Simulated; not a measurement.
# CsReAs4: from a guess to a relaxed structure, part 3 of 4

Aim: relax a trial structure of CsReAs4 and see where it ends.

DFT PBE, scalar-relativistic, plane waves, PAW. The steps go on from the part before.

## (4) Another rough relaxation

The end of the coarse run is made exact in the group found at a tolerance of 0.06 Å and reduced to its primitive cell.

Input file input.yaml:

```yaml
crystal:
  lattice:
    - [7.0884784348, 0.0, 0.0]
    - [-3.5442392174, 6.1388023987, 0.0]
    - [0.0, 0.0, 3.3500793472]
  atoms:
    - { symbol: Cs, position: [0.6666666667, 0.3333333333, 0.0] }
    - { symbol: Re, position: [0.0, 0.0, 0.0] }
    - { symbol: As, position: [0.3333333333, 0.6666666667, 0.0] }
    - { symbol: As, position: [0.6841959148, 0.8420979574, 0.5] }
    - { symbol: As, position: [0.1579020426, 0.8420979574, 0.5] }
    - { symbol: As, position: [0.1579020426, 0.3158040852, 0.5] }
basis:
  ecutwfc: 420
kpoints:
  mp_grid: { grid: [3, 3, 6] }
hamiltonian:
  xc: pbe
scf:
  occupations: { method: gaussian, width: 0.1 }
  lower_state_search: "off"
output:
  forces: true
  stress: true
  eigenvalues: true
relax:
  adjacent_minimum: "off"
  f_tol: 0.04
  max_steps: 70
  cell: { stress_tol: 0.4 }
```

Run with:

```sh
> dft run input.yaml --threads 1 --pin off --max-ram 2560MiB --backend cpu --events-out ev --progress --plain --runs-dir out
```

Standard output:

```text
Warning: RAYON_NUM_THREADS=1 ignored (pool sized by the plan → 1); use --threads N
Engine: dft, aarch64-unknown-linux-gnu
Pseudopotentials: kind: paw
Pseudopotential: Cs, paw, valence charge 9, recommended cutoff 420 eV (normal), Cs.paw
Pseudopotential: Re, paw, valence charge 15, recommended cutoff 420 eV (normal), Re.paw
Pseudopotential: As, paw, valence charge 15, recommended cutoff 420 eV (normal), As.paw
Functional definition: PBE
  parameter kappa = 0.804
  parameter beta = 0.06672455060314922
  exchange = pbe_x(kappa = kappa, mu = beta*pi^2/3)
  correlation = pbe_c(beta = beta)
Crystal: 6 atoms, lattice volume = 145.778 Å³
Basis set: ecut = 420 eV, 2873 PW (Γ), exchange–correlation on 96×96×48 points (8 copies of the dense FFT grid, shifted against one another)
Bands: 51, of which v1, the nominal top of the filled ones, is band 42 counted from 1 (41 counted from 0)
Symmetry: 12 space group operations
Space group: P-6m2 (ITA 187), of the structure as read, at distance tolerance 5.3e-5 Å
k-points: 12 of 54 (time reversal used)
Non-local potential: Cs, projectors of the file, l = 0: 3, l = 1: 2, l = 2: 2, l = 3: 2
Non-local potential: Re, projectors of the file, l = 0: 3, l = 1: 2, l = 2: 2, l = 3: 1
Non-local potential: As, projectors of the file, l = 0: 2, l = 1: 2, l = 2: 3, l = 3: 1
PAW form: soft (Blöchl's): semilocal exchange-correlation on the pseudo side does not see the compensation charge
PAW one-centre angular grid: Cs, 194 points (default); XC on 64 Gauss nodes
PAW one-centre angular grid: Re, 590 points (default); XC on 64 Gauss nodes
PAW one-centre angular grid: As, 590 points (default); XC on 64 Gauss nodes
Initial density: superposition of atomic densities (neutral atoms: chi_scale 0, normalization atom), corrected by the library's trained network
Initial wavefunctions: pseudopotential atomic-orbital guess
Functional: x = pbe(κ = 0.804, μ = 0.2195149727645171), c = pbe(β = 0.06672455060314922)
SCF iter   1: F=—  HF=-35962.229624 eV  |F-HF|=—  |Δ(HF+E_count)|=         —  Δρ=7.06e-3  dr2=1.39e-1  ethr=1.77e-3  ⟨swp⟩=6.3  Hψ=2173  notcnv=0  defer=2
preconditioner: auto → Resta (q_TF=auto, 2.489 Å⁻¹)  ε∞=5.4  [insulator: Δε(μ)=0.123 eV  Ē_g=8.509 eV  σ=0.100 eV  W_gap=0.53  n_scr=32 (ndim 8)  ℏωp=17.9 eV  f_vac=0.000  D(μ)=3.45/eV (n_scr^D=20)  ε∞_Penn≈5.4]
SCF iter   2: F=—  HF=-35962.217766 eV  |F-HF|=—  |Δ(HF+E_count)|=   1.19e-2  Δρ=3.50e-3  dr2=3.08e-2  ethr=1.65e-4  ⟨swp⟩=1.0  Hψ=708  notcnv=0  defer=2
preconditioner: auto → Kerker (q_TF=auto, 2.489 Å⁻¹)  [metal: Δε(μ)=0.103 eV  Ē_g=8.512 eV  σ=0.100 eV  W_gap=0.50  n_scr=32 (ndim 8)  ℏωp=17.9 eV  f_vac=0.000  D(μ)=3.73/eV (n_scr^D=32)]
SCF iter   3: F=—  HF=-35962.214862 eV  |F-HF|=—  |Δ(HF+E_count)|=   2.90e-3  Δρ=5.77e-4  dr2=7.70e-4  ethr=3.67e-5  ⟨swp⟩=2.0  Hψ=638  notcnv=0  defer=2
SCF iter   4: F=—  HF=-35962.214954 eV  |F-HF|=—  |Δ(HF+E_count)|=   9.15e-5  Δρ=1.73e-4  dr2=1.26e-4  ethr=9.17e-7  ⟨swp⟩=2.0  Hψ=1027  notcnv=0  defer=2
SCF iter   5: F=—  HF=-35962.214936 eV  |F-HF|=—  |Δ(HF+E_count)|=   1.75e-5  Δρ=1.01e-4  dr2=4.75e-5  ethr=1.50e-7  ⟨swp⟩=2.0  Hψ=1023  notcnv=0  defer=2
SCF iter   6: F=—  HF=-35962.214925 eV  |F-HF|=—  |Δ(HF+E_count)|=   1.17e-5  Δρ=4.35e-5  dr2=1.52e-5  ethr=5.66e-8  ⟨swp⟩=2.1  Hψ=1022  notcnv=0  defer=2
SCF iter   7: F=—  HF=-35962.214921 eV  |F-HF|=—  |Δ(HF+E_count)|=   4.03e-6  Δρ=2.28e-5  dr2=4.06e-6  ethr=1.80e-8  ⟨swp⟩=2.0  Hψ=706  notcnv=0  defer=2
SCF iter   8: F=—  HF=-35962.214919 eV  |F-HF|=—  |Δ(HF+E_count)|=   1.37e-6  Δρ=8.88e-6  dr2=2.65e-7  ethr=4.83e-9  ⟨swp⟩=2.0  Hψ=779  notcnv=0  defer=2
SCF iter   9: F=-35962.214919 eV  HF=-35962.214919 eV  |F-HF|=4.16e-8  |Δ(HF+E_count)|=   1.29e-8  Δρ=3.09e-6  dr2=1.87e-8  ethr=1.19e-10  ⟨swp⟩=9.1  Hψ=2558  notcnv=0
SCF 1 converged in 9 iterations: F = -35962.214919 eV  dr2 = 1.87e-8
relax step   1: F+E_penalty+E_count = -35962.21491923 eV  Δ(F+E_penalty+E_count) = +0.000e0 eV  max|allowed force component| = 1.751e-1 eV/Å  Δτ_max = 0.0000 Å  P = +0.115 GPa  Ω = 145.778 Å³  (9 SCF iters, dr2 threshold 1.00e-7 eV, accepted)
Crystal: 6 atoms, lattice volume = 146.738 Å³
Initial density: handed on by an earlier stage of this run
Initial wavefunctions: those handed on with the density
iter 1 solved again at ethr=3.84e-6 eV; its pass at ethr=3.10e-3 eV (dr2=3.23e-3 eV) is discarded
SCF iter   1: F=—  HF=-35962.220266 eV  |F-HF|=—  |Δ(HF+E_count)|=         —  Δρ=1.33e-3  dr2=3.42e-3  ethr=3.84e-6  ⟨swp⟩=2.1  Hψ=2585  notcnv=0
preconditioner: auto → Kerker (q_TF=auto, 2.486 Å⁻¹)  [metal: Δε(μ)=0.015 eV  Ē_g=8.505 eV  σ=0.100 eV  W_gap=0.08  n_scr=32 (ndim 8)  ℏωp=17.9 eV  f_vac=0.000  D(μ)=4.56/eV (n_scr^D=32)]
SCF iter   2: F=—  HF=-35962.219932 eV  |F-HF|=—  |Δ(HF+E_count)|=   3.34e-4  Δρ=7.89e-4  dr2=1.50e-3  ethr=3.84e-6  ⟨swp⟩=1.0  Hψ=612  notcnv=0
SCF iter   3: F=—  HF=-35962.219677 eV  |F-HF|=—  |Δ(HF+E_count)|=   2.55e-4  Δρ=1.29e-4  dr2=1.10e-4  ethr=1.79e-6  ⟨swp⟩=2.0  Hψ=731  notcnv=0
SCF iter   4: F=—  HF=-35962.219656 eV  |F-HF|=—  |Δ(HF+E_count)|=   2.07e-5  Δρ=6.62e-5  dr2=3.38e-5  ethr=1.31e-7  ⟨swp⟩=2.1  Hψ=1055  notcnv=0
SCF iter   5: F=—  HF=-35962.219642 eV  |F-HF|=—  |Δ(HF+E_count)|=   1.44e-5  Δρ=4.31e-5  dr2=1.19e-5  ethr=4.02e-8  ⟨swp⟩=2.0  Hψ=982  notcnv=0
SCF iter   6: F=—  HF=-35962.219638 eV  |F-HF|=—  |Δ(HF+E_count)|=   4.00e-6  Δρ=1.62e-5  dr2=9.78e-7  ethr=1.42e-8  ⟨swp⟩=2.0  Hψ=783  notcnv=0
SCF iter   7: F=-35962.219638 eV  HF=-35962.219638 eV  |F-HF|=5.41e-9  |Δ(HF+E_count)|=   1.37e-7  Δρ=5.92e-6  dr2=8.68e-8  ethr=7.14e-10  ⟨swp⟩=6.0  Hψ=2215  notcnv=0
SCF 2 converged in 7 iterations: F = -35962.219638 eV  dr2 = 8.68e-8
relax step   2: F+E_penalty+E_count = -35962.21963756 eV  Δ(F+E_penalty+E_count) = -4.718e-3 eV  max|allowed force component| = 6.626e-2 eV/Å  Δτ_max = 0.0235 Å  P = +0.237 GPa  Ω = 146.738 Å³  energy of the carried Pulay correction = -1.669e-4 eV  (7 SCF iters, dr2 threshold 6.00e-7 eV, accepted)
Crystal: 6 atoms, lattice volume = 147.034 Å³
iter 1 solved again at ethr=4.67e-7 eV; its pass at ethr=3.10e-3 eV (dr2=3.92e-4 eV) is discarded
SCF iter   1: F=—  HF=-35962.220249 eV  |F-HF|=—  |Δ(HF+E_count)|=         —  Δρ=3.34e-4  dr2=3.71e-4  ethr=4.67e-7  ⟨swp⟩=2.0  Hψ=2239  notcnv=0
preconditioner: auto → Kerker (q_TF=auto, 2.485 Å⁻¹)  [metal: Δε(μ)=0.034 eV  Ē_g=8.494 eV  σ=0.100 eV  W_gap=0.19  n_scr=32 (ndim 8)  ℏωp=17.9 eV  f_vac=0.000  D(μ)=4.45/eV (n_scr^D=32)]
SCF iter   2: F=—  HF=-35962.220226 eV  |F-HF|=—  |Δ(HF+E_count)|=   2.35e-5  Δρ=1.89e-4  dr2=1.25e-4  ethr=4.41e-7  ⟨swp⟩=1.0  Hψ=612  notcnv=0
SCF iter   3: F=—  HF=-35962.220213 eV  |F-HF|=—  |Δ(HF+E_count)|=   1.25e-5  Δρ=1.92e-5  dr2=9.36e-7  ethr=1.48e-7  ⟨swp⟩=1.8  Hψ=623  notcnv=0
iter 4 did not close the SCF: its close was put off for the readings that it lacked (scf_convergence_deferred on its scf_iter line)
SCF iter   4: F=-35962.220213 eV  HF=-35962.220213 eV  |F-HF|=1.32e-7  |Δ(HF+E_count)|=   1.25e-8  Δρ=8.51e-6  dr2=1.47e-7  ethr=1.11e-9  ⟨swp⟩=2.0  Hψ=1006  notcnv=0
iter 5 did not close the SCF: its close was put off for the readings that it lacked (scf_convergence_deferred on its scf_iter line)
SCF iter   5: F=-35962.220213 eV  HF=-35962.220213 eV  |F-HF|=6.08e-9  |Δ(HF+E_count)|=   4.00e-8  Δρ=4.05e-6  dr2=3.03e-8  ethr=1.75e-10  ⟨swp⟩=2.0  Hψ=1006  notcnv=0
SCF iter   6: F=-35962.220213 eV  HF=-35962.220213 eV  |F-HF|=2.62e-10  |Δ(HF+E_count)|=   1.07e-8  Δρ=1.10e-6  dr2=2.80e-9  ethr=3.61e-11  ⟨swp⟩=2.0  Hψ=1627  notcnv=0
SCF 3 converged in 6 iterations: F = -35962.220213 eV  dr2 = 2.80e-9
relax step   3: F+E_penalty+E_count = -35962.22021319 eV  Δ(F+E_penalty+E_count) = -5.756e-4 eV  max|allowed force component| = 6.527e-4 eV/Å  Δτ_max = 0.0043 Å  P = -0.018 GPa  Ω = 147.034 Å³  energy of the carried Pulay correction = -2.181e-4 eV  (6 SCF iters, dr2 threshold 2.74e-7 eV, accepted)
Initial wavefunctions: pseudopotential atomic-orbital guess (no wavefunctions were taken with the density)
iter 1 solved again at ethr=1.46e-7 eV; its pass at ethr=3.10e-3 eV (dr2=1.22e-4 eV) is discarded
SCF iter   1: F=—  HF=-35962.220418 eV  |F-HF|=—  |Δ(HF+E_count)|=         —  Δρ=1.51e-5  dr2=3.55e-8  ethr=1.46e-7  ⟨swp⟩=3.0  Hψ=3552  notcnv=0
eigensolver tolerance schedule: the retry pair's looser diagonalisation over-reported the residual by 3440.28 of it (diagonalisation noise at 0.19 of the residual, at the tolerance the schedule requests for it); recorded, not acted on — ethr = c·dr2/N_el stays at c = 1.0e-1
preconditioner: auto → Kerker (q_TF=auto, 2.485 Å⁻¹)  [metal: Δε(μ)=0.031 eV  Ē_g=8.494 eV  σ=0.100 eV  W_gap=0.18  n_scr=32 (ndim 8)  ℏωp=17.9 eV  f_vac=0.000  D(μ)=4.47/eV (n_scr^D=32)]
SCF iter   2: F=—  HF=-35962.220426 eV  |F-HF|=—  |Δ(HF+E_count)|=   7.26e-6  Δρ=7.96e-6  dr2=1.21e-8  ethr=4.23e-11  ⟨swp⟩=2.9  Hψ=1299  notcnv=0
iter 3 did not close the SCF: its close was put off for the readings that it lacked (scf_convergence_deferred on its scf_iter line)
SCF iter   3: F=-35962.220426 eV  HF=-35962.220426 eV  |F-HF|=2.89e-8  |Δ(HF+E_count)|=   4.37e-7  Δρ=2.20e-6  dr2=1.45e-9  ethr=1.44e-11  ⟨swp⟩=2.1  Hψ=1092  notcnv=0
iter 4 did not close the SCF: its close was put off for the readings that it lacked (scf_convergence_deferred on its scf_iter line)
SCF iter   4: F=-35962.220426 eV  HF=-35962.220426 eV  |F-HF|=1.89e-10  |Δ(HF+E_count)|=   2.89e-8  Δρ=3.59e-7  dr2=1.70e-10  ethr=1.73e-12  ⟨swp⟩=2.0  Hψ=1114  notcnv=0
iter 5 did not close the SCF: its close was put off for the readings that it lacked (scf_convergence_deferred on its scf_iter line)
SCF iter   5: F=-35962.220426 eV  HF=-35962.220426 eV  |F-HF|=7.28e-12  |Δ(HF+E_count)|=  2.18e-10  Δρ=9.64e-8  dr2=2.84e-11  ethr=1.00e-12  ⟨swp⟩=1.0  Hψ=612  notcnv=0
SCF iter   6: F=-35962.220426 eV  HF=-35962.220426 eV  |F-HF|=7.28e-12  |Δ(HF+E_count)|=  1.46e-11  Δρ=3.07e-8  dr2=4.78e-12  ethr=1.00e-12  ⟨swp⟩=1.8  Hψ=1282  notcnv=0
SCF 4 converged in 6 iterations: F = -35962.220426 eV  dr2 = 4.78e-12
relax step   4: F+E_penalty+E_count = -35962.22042621 eV  Δ(F+E_penalty+E_count) = -2.130e-4 eV  max|allowed force component| = 6.804e-4 eV/Å  Δτ_max = 0.0000 Å  P = -0.017 GPa  Ω = 147.034 Å³  stress off target by 2.15e-2 GPa  SCF on the basis re-selected at this cell (its energy is not comparable with the rows above)  (6 SCF iters)
basis re-selected at this cell: Δ(F+E_penalty+E_count) = -2.130e-4 eV, ΔP = +0.001 GPa vs the last step (what re-selecting the basis moved, of the pressure what is left beyond the Pulay correction that the steps carried, after the strain that the cell walked since its last selection, with what the two solves' SCF thresholds leave and, on support functions, any second-order correction that the steps lacked; it is no measure of the basis error at this ecutwfc). This SCF's stress stands 2.15e-2 GPa from its target on what of the cell is left free (relax.cell.stress_tol is 4.00e-1 GPa) and its largest allowed force component is 6.80e-4 eV/Å (relax.f_tol is 4.00e-2 eV/Å): within both
SCF converged after 6 iterations
Free energy (F): -35962.220426 eV
Harris-Foulkes:  -35962.220426 eV  (|F-HF|=7.28e-12)
Internal energy: -35962.198055 eV  (E = F + TS)
E sigma→0 (E₀):  -35962.209241 eV
Entropy (-TS):   -0.022371 eV (-3.729 meV/atom)
Fermi energy:    10.537047 eV
--- Per-component energies (eV) ---
  E_band       = -1191.775707
  E_kinetic    = 1092.221337
  E_local      = -10333.557910  (includes V_loc(G=0)·N_el)
  E_nonlocal   = -2600.203951
  E_hartree    = 5315.220382
  E_xc         = -893.549820
  E_vxc        = -745.631016  (∫ρ·V_xc dr)
  E_paw        = -21066.194420  (= ΣΔE_a)
  E_vpaw       = 764.954909  (= ΣTr[D̂ρ^β])
  E_aug_tail   = -0.000052  (compensation charges beyond the density's cutoff)
  E_ewald      = -7476.133621
  E_smearing   = -0.022371  (= −TS)
  E_closure    = -0.000000  (closes the sum)
  Σ components = -35962.220426   (vs F -35962.220426, Δ=0.00e0)
--- Forces (eV/Å), atoms counted from 1 ---
  atom   1  Cs     0.00000000    -0.00000000     0.00000000
  atom   2  Re     0.00000000    -0.00000000     0.00000000
  atom   3  As     0.00000000     0.00000000     0.00000000
  atom   4  As     0.00058923     0.00034019     0.00000000
  atom   5  As    -0.00058923     0.00034019     0.00000000
  atom   6  As     0.00000000    -0.00068038     0.00000000
  max |Σ_I F_I| component: 1.34e-16 eV/Å
--- Stress (GPa, compression-positive) ---
       -0.015380       0.000000       0.000000
        0.000000      -0.015380       0.000000
        0.000000       0.000000      -0.021542
  P = ⅓ Tr σ = -0.0174 GPa (-0.174 kbar)
--- Band table (eV; the first three rows and the last of 12) ---
  k-point 0: bands = ["-69.4402", "-31.3590", "-31.3516", "-31.3516", "-25.5498", "-25.5294", "-25.5294", "-25.4855", "-25.4855", "-24.9870", "-24.9831", "-24.9831", "-24.9808", "-24.9808", "-24.9785", "-24.9785", "-24.9777", "-24.9769", "-24.9724", "-24.9724", "-24.9714", "-24.9688", "-24.9688", "-24.9680", "-11.9342", "-3.0515", "-0.3776", "-0.3776", "0.1765", "1.1370", "1.1370", "2.8973", "6.6837", "6.6837", "6.7515", "8.0642", "8.0642", "8.4350", "8.4350", "9.7950", "9.9060", "10.6284", "12.0709", "12.0709", "13.1152", "13.2288", "13.2288", "13.7295", "14.2776", "14.2776", "14.3135"]
  k-point 1: bands = ["-69.4396", "-31.3824", "-31.3495", "-31.3495", "-25.5471", "-25.5300", "-25.5300", "-25.4856", "-25.4856", "-24.9869", "-24.9840", "-24.9840", "-24.9796", "-24.9792", "-24.9792", "-24.9782", "-24.9782", "-24.9743", "-24.9714", "-24.9703", "-24.9703", "-24.9693", "-24.9693", "-24.9686", "-11.8144", "-2.7060", "-0.1860", "-0.1860", "0.4546", "1.2829", "1.2829", "1.9386", "6.2869", "6.2869", "6.4728", "7.6567", "8.2679", "8.2679", "8.6400", "8.6400", "10.8633", "11.0643", "11.0643", "11.6857", "12.0342", "12.2505", "12.2505", "14.1775", "15.0770", "15.0770", "15.3872"]
  k-point 2: bands = ["-69.4383", "-31.4290", "-31.3453", "-31.3453", "-25.5416", "-25.5311", "-25.5311", "-25.4858", "-25.4858", "-24.9883", "-24.9833", "-24.9833", "-24.9816", "-24.9788", "-24.9788", "-24.9778", "-24.9778", "-24.9713", "-24.9707", "-24.9707", "-24.9700", "-24.9690", "-24.9656", "-24.9656", "-11.5560", "-1.7266", "0.2563", "0.2563", "0.3188", "0.9003", "1.6061", "1.6061", "4.7920", "5.7695", "5.7695", "7.1910", "7.7987", "7.7987", "8.9226", "8.9226", "10.1701", "10.1701", "10.5480", "11.4270", "11.7828", "11.7828", "12.6964", "14.9414", "14.9414", "15.4033", "15.7392"]
  k-point 11: bands = ["-69.4377", "-31.4521", "-31.3432", "-31.3432", "-25.5388", "-25.5317", "-25.5317", "-25.4859", "-25.4858", "-24.9880", "-24.9832", "-24.9819", "-24.9815", "-24.9802", "-24.9797", "-24.9775", "-24.9768", "-24.9723", "-24.9712", "-24.9711", "-24.9707", "-24.9659", "-24.9639", "-24.9634", "-11.4152", "-0.3406", "-0.1284", "-0.0623", "0.0991", "0.5735", "1.7255", "1.8460", "4.8985", "4.9954", "5.7294", "7.3824", "7.4743", "7.8868", "9.2232", "9.4841", "9.4864", "9.5752", "10.3981", "10.7083", "11.2238", "11.5341", "12.3096", "13.6931", "14.1685", "15.0005", "15.0599"]
--- Relaxed structure (3 steps of the walk, 3 accepted, 1 SCFs on fresh bases) ---
  F+E_penalty+E_count = -35962.22042621 eV   max|allowed force component| = 6.804e-4 eV/Å   (the final SCF, on the basis selected at the relaxed cell)
  cell:  # Å, volume = 147.0345 Å³
    - [7.115799261902048, 0.0, 0.0]
    - [-3.557899630951024, 6.162462929037732, 0.0]
    - [0.0, 0.0, 3.353058867261222]
  atoms:
    - { symbol: Cs, position: [0.6666666666666665, 0.3333333333333332, 0.0] }
    - { symbol: Re, position: [-7.999733462628926e-20, 2.3548614253354677e-20, 0.0] }
    - { symbol: As, position: [0.33333333333333326, 0.6666666666666666, 0.0] }
    - { symbol: As, position: [0.687314348657724, 0.8436571743288619, 0.4999999999999999] }
    - { symbol: As, position: [0.15634282567113778, 0.8436571743288619, 0.4999999999999999] }
    - { symbol: As, position: [0.15634282567113783, 0.31268565134227566, 0.4999999999999999] }
```

Run time: 35 s. Hardware: 1 thread of Arm Neoverse V2, shared host; peak memory 0.42 GiB.

Relaxation path:

```csv
step,E - E(step 1) (eV/cell),largest force component (eV/Å),pressure (GPa),volume (Å³)
1,0.0000,0.1751,0.11,145.78
2,-0.0047,0.0663,0.24,146.74
3,-0.0053,0.0007,-0.02,147.03
4,-0.0055,0.0007,-0.02,147.03
```

Step 1 is the start. Step 4 repeats the geometry before it on a plane-wave basis chosen anew for that cell, so its energy need not be comparable with the rows above.

|  | before | after | change |
| --- | --- | --- | --- |
| a (Å) | 7.088 | 7.116 | +0.4 % |
| b (Å) | 7.088 | 7.116 | +0.4 % |
| c (Å) | 3.350 | 3.353 | +0.1 % |
| volume (Å³/atom) | 24.30 | 24.51 | +0.9 % |
| shortest distance (Å) | 2.562 | 2.554 | -0.3 % |
| space group (0.01 Å) | P-6m2 | P-6m2 | same |

Forces and stress were held to the start's 12 operations: a distortion of lower symmetry was not tested.

## (5) Spin check on a coarse mesh

Input file input.yaml:

```yaml
crystal:
  lattice:
    - [7.1157992619, 0.0, 0.0]
    - [-3.557899631, 6.162462929, 0.0]
    - [0.0, 0.0, 3.3530588673]
  atoms:
    - { symbol: Cs, position: [0.6666666667, 0.3333333333, 0.0] }
    - { symbol: Re, position: [0.0, 0.0, 0.0], spin: 1.0 }
    - { symbol: As, position: [0.3333333333, 0.6666666667, 0.0] }
    - { symbol: As, position: [0.6873143487, 0.8436571743, 0.5] }
    - { symbol: As, position: [0.1563428257, 0.8436571743, 0.5] }
    - { symbol: As, position: [0.1563428257, 0.3126856513, 0.5] }
basis:
  ecutwfc: 420
kpoints:
  mp_grid: { grid: [3, 3, 6] }
hamiltonian:
  xc: pbe
scf:
  occupations: { method: gaussian, width: 0.1 }
  lower_state_search: "off"
output:
  forces: true
  stress: true
  eigenvalues: true
  populations: true
magnetization:
  spin_polarized: true
```

Run with:

```sh
> dft run input.yaml --threads 1 --pin off --max-ram 2560MiB --backend cpu --events-out ev --progress --plain --runs-dir out
```

Standard output (excerpt; [...] marks lines left out):

```text
[...]
SCF converged after 18 iterations
Magnetization: -0.0001 μB (42.0000 up, 42.0000 down)
Absolute magnetization: 0.0001 μB (∫|ρ↑−ρ↓|, with the PAW one-centre terms)
Spin contamination: 0.0000 ħ² per cell (⟨S²⟩ above its minimum at these occupations)
[...]
        0.000000      -0.000000      -0.021542
  P = ⅓ Tr σ = -0.0174 GPa (-0.174 kbar)
--- Band table (eV; the first three rows and the last of 24) ---
[...]
--- Löwdin populations: 6 sites ---
  site symbol       q [e]    m [muB]
     0     Cs      8.2237    -0.0000
     1     Re     14.7250    -0.0000
     2     As     14.9160    -0.0000
     3     As     15.2450     0.0000
     4     As     15.2450     0.0000
     5     As     15.2450     0.0000
  spilling = 0.004763 (of n_electrons = 84.000000)
```

It took 34 s on 1 thread of Arm Neoverse V2, shared host; peak memory 0.45 GiB.

Per atom:

```
atom  Löwdin electrons
 Cs1              8.22
 Re2             14.72
 As3             14.92
 As4             15.25
 As5             15.25
 As6             15.25
```

The Löwdin counts miss 0.40 of the 84 electrons, which the atomic orbitals do not span, so they are no charges.

The same cell is solved with trial moments on Re. The largest site moment that stays is 0.00 μB and the cell's total 0.00 μB. The workflow keeps spin only above 0.25 μB on a site, so the next run goes without spin.

(Continued in part 4 of 4.)
